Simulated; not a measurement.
# YAl2N3: a trial structure relaxed

Where does this trial cell of YAl2N3 go when cell and atoms are let free?

Program: an electronic-structure code. Level of theory: DFT PBE, scalar-relativistic, plane waves, PAW. These are calculated values, not measurements.

## (1) The structure to begin with

It takes space group I-4m2 (No. 119, tetragonal). The conventional cell has a = 3.433 Å, b = 3.433 Å, c = 14.566 Å, α = 90.00°, β = 90.00°, γ = 90.00°. Y (site symmetry -4m2) has 4 N at 2.10 Å as nearest neighbours. Al (site symmetry 2mm) has 4 N at 2.10 Å as nearest neighbours. N (site symmetry 2mm) is surrounded by 2 Y at 2.10 Å and 2 Al at 2.10 Å. Around N (site symmetry -4m2) lie 4 Al at 2.10 Å.

Coordinates:

```cif
data_structure
_symmetry_space_group_name_H-M 'I-4m2'
_symmetry_Int_Tables_number 119
_cell_length_a 3.4332
_cell_length_b 3.4332
_cell_length_c 14.5659
_cell_angle_alpha 90.000
_cell_angle_beta 90.000
_cell_angle_gamma 90.000
_cell_volume 171.69
loop_
_atom_site_label
_atom_site_type_symbol
_atom_site_symmetry_multiplicity
_atom_site_Wyckoff_symbol
_atom_site_fract_x
_atom_site_fract_y
_atom_site_fract_z
_atom_site_occupancy
Y1 Y 2 a 0.00000 0.00000 0.00000 1
Al1 Al 4 e 0.50000 0.50000 0.16667 1
N1 N 4 f 0.50000 0.00000 0.08333 1
N2 N 2 c 0.00000 0.50000 0.25000 1
```

The start is an ordering of an alloy on its end members' structure types: elements ordered on the sites of the AlN type, Al/Y on Al (I-4m2, No. 119).

## (2) Probe: one point on a coarse mesh

Contents of input.yaml:

```yaml
crystal:
  lattice:
    - [-1.71661083, 1.71661083, 7.28296295]
    - [1.71661083, -1.71661083, 7.28296295]
    - [1.71661083, 1.71661083, -7.28296295]
  atoms:
    - { symbol: "Y", position: [0.0, 0.0, 0.0] }
    - { symbol: Al, position: [0.66666667, 0.66666667, 0.0] }
    - { symbol: Al, position: [0.33333333, 0.33333333, 0.0] }
    - { symbol: "N", position: [0.08333333, 0.58333333, 0.5] }
    - { symbol: "N", position: [0.41666667, 0.91666667, 0.5] }
    - { symbol: "N", position: [0.75, 0.25, 0.5] }
basis:
  ecutwfc: 420
kpoints:
  mp_grid: { grid: [8, 8, 8] }
hamiltonian:
  xc: pbe
scf:
  occupations: { method: gaussian, width: 0.1 }
  lower_state_search: "off"
output:
  forces: true
  stress: true
  eigenvalues: true
```

Started as:

```sh
> dft run input.yaml --threads 1 --pin off --max-ram 2560MiB --backend cpu --events-out ev --progress --plain --runs-dir out
```

What it wrote, cut to the lines that bear on the results:

```text
[...]
SCF converged after 6 iterations
Free energy (F): -6081.245234 eV
[...]
E sigma→0 (E₀):  -6081.245234 eV
Fermi energy:    7.626392 eV
[...]
--- Forces (eV/Å), atoms counted from 1 ---
  atom   1  Y      0.00000000     0.00000000    -0.00000000
  atom   2  Al     0.00000000     0.00000000     0.61146308
  atom   3  Al     0.00000000     0.00000000    -0.61146308
  atom   4  N     -0.00000000     0.00000000     4.31987178
  atom   5  N      0.00000000    -0.00000000    -4.31987178
  atom   6  N     -0.00000000     0.00000000     0.00000000
[...]
--- Stress (GPa, compression-positive) ---
       -5.040794      -0.000000      -0.000000
       -0.000000      -5.040794      -0.000000
       -0.000000      -0.000000      -5.654408
  P = ⅓ Tr σ = -5.2453 GPa (-52.453 kbar)
--- Band table (eV; the first three rows and the last of 59) ---
  k-point 0: bands = ["-32.3414", "-13.0624", "-12.4631", "-12.4631", "-6.6127", "-5.3546", "-4.7824", "2.4412", "3.8403", "4.8443", "4.8443", "5.7289", "5.9596", "5.9596", "6.3254", "6.3254", "8.3817", "10.0085", "10.8099", "13.0032", "13.5209"]
[...]
```

Wall time 20 s (1 thread of Intel Xeon at 2.50GHz (Skylake/Cascade Lake), shared host); peak memory 0.39 GiB.

Read-out: pressure -5.2 GPa, largest force 4.32 eV/Å, gap on this mesh 1.52 eV. A guess like this is first relaxed loosely on the coarse mesh.

(Continued in part 2 of 3.)
